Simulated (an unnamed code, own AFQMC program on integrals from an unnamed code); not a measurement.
# TiF₃ (quartet): quantum Monte Carlo beside coupled cluster as a fragment species, def2-TZVP

Aim: compute TiF₃ (quartet) with auxiliary-field quantum Monte Carlo on the same integrals as coupled cluster, and set the energies side by side.

The runs use the unnamed code, Gaussian basis, and an in-house AFQMC program on its integrals; all values are calculated; def2-TZVP, frozen cores.

The runs, in order: PBE (unrestricted); CCSD(T) on UHF; r2SCAN (unrestricted); PBE0 (unrestricted); B3LYP (unrestricted); CCSD(T) on UHF; wB97M-V (unrestricted); B2PLYP (unrestricted); CCSD(T) on UHF; Phaseless AFQMC, CISD trial on UHF.

20 further runs of the same task are left out: 2 that didn't finish, 18 set aside as unsound or not needed.

### 1 What is computed

The geometry is a PBE0/def2-SVP stationary point (not a proven minimum).

4 atoms, charge 0, spin multiplicity 4.

Atoms are counted from 1 here; the program's logs count them from 0.

Bond lengths: Ti1–F2 1.781 Å, Ti1–F3 1.979 Å, Ti1–F4 1.979 Å. Angles: F2–Ti1–F3 150.3°, F2–Ti1–F4 150.0°, F3–Ti1–F4 59.7°.

### 2 PBE (unrestricted)

Input file in.yaml:

```yaml
crystal:
  periodic: [false, false, false]
  atoms:
    - {symbol: Ti, position_ang: [0.756831, -1.012955, 0.049635]}
    - {symbol: F, position_ang: [1.055772, -1.464659, 1.746469]}
    - {symbol: F, position_ang: [-0.387494, -1.055822, -1.564506]}
    - {symbol: F, position_ang: [1.331790, -0.095864, -1.606698]}
basis:
  gaussian: {orbitals: def2-TZVP}
magnetization: {spin_polarized: true, initial_magnetization: 3}
hamiltonian: {xc: {name: PBE}}
output: {orbitals: {seedname: orbitals}}
```

Run with:

```bash
dft run in.yaml --threads 2 --pin off --events-out ev --progress --plain --max-ram 11520MiB --backend cpu
```

Log:

```text
Functional definition: PBE
  name "PBE"
  cite "Perdew, Burke & Ernzerhof, Phys. Rev. Lett. 77, 3865 (1996) doi:10.1103/PhysRevLett.77.3865"
  parent pbe
  parameter kappa = 0.804
  parameter beta = 0.06672455060314922
  exchange = pbe_x(kappa = kappa, mu = beta*pi^2/3)
  correlation = pbe_c(beta = beta)
881 factors; their error is unknown
mean field evaluation 1: about -31251.5053 eV, gradient 3.7e1 eV
mean field evaluation 2: about -31217.2207 eV, gradient 9.2e1 eV
mean field evaluation 4: about -31255.9168 eV, gradient 8.4e0 eV
mean field evaluation 8: about -31256.2165 eV, gradient 1.2e0 eV
mean field evaluation 16: about -31256.2196 eV, gradient 2.2e-2 eV
mean field evaluation 32: about -31256.3541 eV, gradient 6.9e-6 eV
mean field evaluation 64: about -31255.7870 eV, gradient 6.0e0 eV
mean field evaluation 96: about -31255.7091 eV, gradient 2.3e0 eV
mean field -31256.35414880 eV, -1148.6498286506 hartree, gradient 6.9e-6 eV, S^2 3.754998; 10 other end points of the search recorded, 0 dependent functions left out
reference -31256.35421219 eV, -1148.6498309800 hartree; 26, 23 occupied and 112, 115 virtual orbitals, 881 factors
Total energy: -31256.35421219 eV, -1148.6498309800 hartree
```

Wall time 11 s (2 threads of AMD EPYC 7R13 (Zen 3), shared host); peak memory 6.1 GiB.

From the report: ⟨S²⟩ of the determinant 3.755 (pure quartet: 3.75).

### 3 CCSD(T) on UHF

in.yaml, as its differences from that of step 2:

```diff
@@ -10,3 +10,2 @@
 magnetization: {spin_polarized: true, initial_magnetization: 3}
-hamiltonian: {xc: {name: PBE}}
-output: {orbitals: {seedname: orbitals}}
+correlation: {method: ccsd_t, electrons: outside_noble_gas, hamiltonian_folder: ham}
```

Run with:

```bash
dft run in.yaml --threads 2 --pin off --events-out ev --progress --plain --max-ram 34560MiB --backend cuda --devices 0, --max-vram 37GiB
```

Log, shortened:

```text
Functional definition: HF
  name "HF"
  cite "Fock, Z. Phys. 61, 126 (1930) doi:10.1007/BF01340294"
  parent pbe
[...]
1021 factors; integrals over basis functions are off by at most 9.2e-4 eV
[...]
mean field -31209.17077952 eV, -1146.9158718116 hartree, gradient 2.7e-6 eV, S^2 3.770742; 34 other end points of the search recorded, 0 dependent functions left out
determinant -31209.17077952 eV, -1146.9158718116 hartree, with singles and doubles -31231.33475814 eV, -1147.7303830025 hartree
determinant -31209.17003866 eV, -1146.9158445856 hartree, with singles and doubles -31231.32837264 eV, -1147.7301483399 hartree
determinant -31209.09082733 eV, -1146.9129336229 hartree, with singles and doubles -31231.43274656 eV, -1147.7339840105 hartree
determinant -31209.07659914 eV, -1146.9124107464 hartree, with singles and doubles -31231.32833846 eV, -1147.7301470837 hartree
[...]
determinant -31209.07529777 eV, -1146.9123629219 hartree, with singles and doubles -31231.38812233 eV, -1147.7323441004 hartree
determinant -31208.98978749 eV, -1146.9092204773 hartree, with singles and doubles -31231.43186301 eV, -1147.7339515407 hartree
determinant -31208.66891585 eV, -1146.8974286620 hartree, with singles and doubles -31231.05137667 eV, -1147.7199689255 hartree
[...]
12 core orbitals not correlated: weight in the atoms' cores, before any rotation towards them, 0.927 or more for the frozen orbitals, at most 0.061 for the correlated occupied ones
reference -31209.09082733 eV, -1146.9129336229 hartree; 14, 11 occupied and 112, 115 virtual orbitals, 1021 factors
second order -22.14559601 eV of doubles, -0.00000000 eV of singles
cycle   1  -21.67875384 eV  change    -1.2e0 eV  update   8.8e-2
[...]
cycle  21  -22.43731215 eV  change   -1.3e-5 eV  update   1.1e-5
perturbative correction -0.72633694 eV, -0.0266923902 hartree
WARN: these amplitudes may be one of several solutions (largest doubles amplitude 0.05, level shift 5.60 eV)
Total energy: -31232.25447642 eV, -1147.7641820260 hartree
```

It took 23 s on 1 × NVIDIA H100 80GB HBM3 with 2 threads of AMD EPYC 7R13 (Zen 3), shared host; peak host memory 6.1 GiB.

From the report: ⟨S²⟩ of the determinant 3.790 (pure quartet: 3.75); correlation -23.1636 eV; T1 0.022; largest double amplitude 0.05. The report flags that the cluster equations may have other roots.

This run also writes the integrals to the folder ham.

### 4 r2SCAN (unrestricted)

in.yaml, as its differences from that of step 3:

```diff
@@ -10,2 +10,2 @@
 magnetization: {spin_polarized: true, initial_magnetization: 3}
-correlation: {method: ccsd_t, electrons: outside_noble_gas, hamiltonian_folder: ham}
+hamiltonian: {xc: {name: r2SCAN}}
```

Run with:

```bash
dft run in.yaml --threads 2 --pin off --events-out ev --progress --plain --max-ram 11520MiB --backend cpu
```

Log, shortened:

```text
Functional definition: r2SCAN
  name "r2SCAN"
  cite "Furness, Kaplan, Ning, Perdew & Sun, J. Phys. Chem. Lett. 11, 8208 (2020) doi:10.1021/acs.jpclett.0c02405"
  cite "Furness, Kaplan, Ning, Perdew & Sun, J. Phys. Chem. Lett. 11, 9248 (2020) doi:10.1021/acs.jpclett.0c03077"
  parent r2scan
[...]
881 factors; their error is unknown
[...]
mean field -31265.89761755 eV, -1149.0005446583 hartree, gradient 4.6e-6 eV, S^2 3.759064; 8 other end points of the search recorded, 0 dependent functions left out
reference -31265.89764253 eV, -1149.0005455764 hartree; 26, 23 occupied and 112, 115 virtual orbitals, 881 factors
Total energy: -31265.89764253 eV, -1149.0005455764 hartree
```

Wall time 17 s (2 threads of AMD EPYC 7R13 (Zen 3), shared host); peak memory 6.1 GiB.

From the report: ⟨S²⟩ of the determinant 3.759 (pure quartet: 3.75).

### 5 PBE0 (unrestricted)

in.yaml, as its differences from that of step 4:

```diff
@@ -10,2 +10,3 @@
 magnetization: {spin_polarized: true, initial_magnetization: 3}
-hamiltonian: {xc: {name: r2SCAN}}
+hamiltonian: {xc: {name: PBE0}}
+output: {orbitals: {seedname: orbitals}}
```

Same command.

Log:

```text
Functional definition: PBE0
  name "PBE0"
  cite "Adamo & Barone, J. Chem. Phys. 110, 6158 (1999) doi:10.1063/1.478522"
  cite "Perdew, Burke & Ernzerhof, Phys. Rev. Lett. 77, 3865 (1996) doi:10.1103/PhysRevLett.77.3865"
  parent pbe
  parameter a = 0.25
  parameter kappa = 0.804
  parameter beta = 0.06672455060314922
  exchange = (1 - a)*pbe_x(kappa = kappa, mu = beta*pi^2/3) + a*exact_x
  correlation = pbe_c(beta = beta)
934 factors; their error is unknown
mean field evaluation 1: about -31253.6736 eV, gradient 3.0e1 eV
mean field evaluation 2: about -31248.6644 eV, gradient 5.2e1 eV
mean field evaluation 4: about -31256.3318 eV, gradient 1.8e0 eV
mean field evaluation 8: about -31256.3465 eV, gradient 1.6e-1 eV
mean field evaluation 16: about -31256.5107 eV, gradient 3.3e-3 eV
mean field evaluation 32: about -31256.5107 eV, gradient 1.3e-5 eV
mean field -31256.51065337 eV, -1148.6555800877 hartree, gradient 6.7e-6 eV, S^2 3.759639; 6 other end points of the search recorded, 0 dependent functions left out
reference -31256.51069813 eV, -1148.6555817323 hartree; 26, 23 occupied and 112, 115 virtual orbitals, 934 factors
Total energy: -31256.51069813 eV, -1148.6555817323 hartree
```

Wall time 10 s (2 threads of AMD EPYC 7R13 (Zen 3), shared host); peak memory 6.1 GiB.

From the report: ⟨S²⟩ of the determinant 3.760 (pure quartet: 3.75).

### 6 B3LYP (unrestricted)

in.yaml, as its differences from that of step 5:

```diff
@@ -10,3 +10,2 @@
 magnetization: {spin_polarized: true, initial_magnetization: 3}
-hamiltonian: {xc: {name: PBE0}}
-output: {orbitals: {seedname: orbitals}}
+hamiltonian: {xc: {name: B3LYP}}
```

Launched as before.

Log, shortened:

```text
Functional definition: B3LYP
  name "B3LYP"
  cite "Stephens, Devlin, Chabalowski & Frisch, J. Phys. Chem. 98, 11623 (1994) doi:10.1021/j100096a001"
  cite "Becke, Phys. Rev. A 38, 3098 (1988) doi:10.1103/PhysRevA.38.3098"
  cite "Lee, Yang & Parr, Phys. Rev. B 37, 785 (1988) doi:10.1103/PhysRevB.37.785"
  cite "Vosko, Wilk & Nusair, Can. J. Phys. 58, 1200 (1980) doi:10.1139/p80-159"
[...]
931 factors; their error is unknown
[...]
mean field -31270.36798264 eV, -1149.1648275452 hartree, gradient 7.6e-6 eV, S^2 3.758024; 6 other end points of the search recorded, 0 dependent functions left out
reference -31270.36823246 eV, -1149.1648367261 hartree; 26, 23 occupied and 112, 115 virtual orbitals, 931 factors
Total energy: -31270.36823246 eV, -1149.1648367261 hartree
```

It took 11 s on 2 threads of AMD EPYC 7R13 (Zen 3), shared host; peak memory 6.1 GiB.

From the report: ⟨S²⟩ of the determinant 3.758 (pure quartet: 3.75).

### 7 CCSD(T) on UHF

in.yaml, as its differences from that of step 6:

```diff
@@ -8,4 +8,4 @@
 basis:
-  gaussian: {orbitals: def2-TZVP}
+  gaussian: {orbitals: def2-TZVPP}
 magnetization: {spin_polarized: true, initial_magnetization: 3}
-hamiltonian: {xc: {name: B3LYP}}
+correlation: {method: ccsd_t, electrons: outside_noble_gas}
```

Run with:

```bash
dft run in.yaml --threads 2 --pin off --events-out ev --progress --plain --max-ram 34560MiB --backend cuda --devices 0, --max-vram 37GiB
```

Log, shortened:

```text
Functional definition: HF
  name "HF"
  cite "Fock, Z. Phys. 61, 126 (1930) doi:10.1007/BF01340294"
  parent pbe
[...]
1069 factors; integrals over basis functions are off by at most 7.7e-4 eV
[...]
mean field -31209.31519047 eV, -1146.9211788161 hartree, gradient 5.4e-6 eV, S^2 3.771001; 32 other end points of the search recorded, 0 dependent functions left out
determinant -31209.31519047 eV, -1146.9211788161 hartree, with singles and doubles -31231.65356770 eV, -1147.7420990378 hartree
determinant -31209.31438965 eV, -1146.9211493864 hartree, with singles and doubles -31231.64760628 eV, -1147.7418799595 hartree
determinant -31209.23240716 eV, -1146.9181365856 hartree, with singles and doubles -31231.75783162 eV, -1147.7459306664 hartree
determinant -31209.22748450 eV, -1146.9179556811 hartree, with singles and doubles -31231.65021097 eV, -1147.7419756803 hartree
[...]
determinant -31209.22614423 eV, -1146.9179064273 hartree, with singles and doubles -31231.71317971 eV, -1147.7442897388 hartree
determinant -31209.13827453 eV, -1146.9146772754 hartree, with singles and doubles -31231.75821873 eV, -1147.7459448923 hartree
determinant -31208.79716749 eV, -1146.9021418227 hartree, with singles and doubles -31231.38006955 eV, -1147.7320481661 hartree
12 core orbitals not correlated: weight in the atoms' cores, before any rotation towards them, 0.926 or more for the frozen orbitals, at most 0.061 for the correlated occupied ones
reference -31209.23240716 eV, -1146.9181365856 hartree; 14, 11 occupied and 131, 134 virtual orbitals, 1069 factors
second order -22.32305231 eV of doubles, -0.00000000 eV of singles
cycle   1  -21.87372563 eV  change    -1.0e0 eV  update   9.2e-2
[...]
cycle  21  -22.61739093 eV  change   -1.0e-5 eV  update   9.7e-6
perturbative correction -0.75258986 eV, -0.0276571672 hartree
WARN: these amplitudes may be one of several solutions (largest doubles amplitude 0.04, level shift 4.67 eV)
Total energy: -31232.60238795 eV, -1147.7769675389 hartree
```

Wall time 60 s (1 × NVIDIA H100 80GB HBM3 with 2 threads of AMD EPYC 7R13 (Zen 3), shared host); peak host memory 6.1 GiB.

From the report: ⟨S²⟩ of the determinant 3.790 (pure quartet: 3.75); correlation -23.3700 eV; T1 0.023; largest double amplitude 0.04. The report flags that the cluster equations may have other roots.

[end of part 1 of 2]
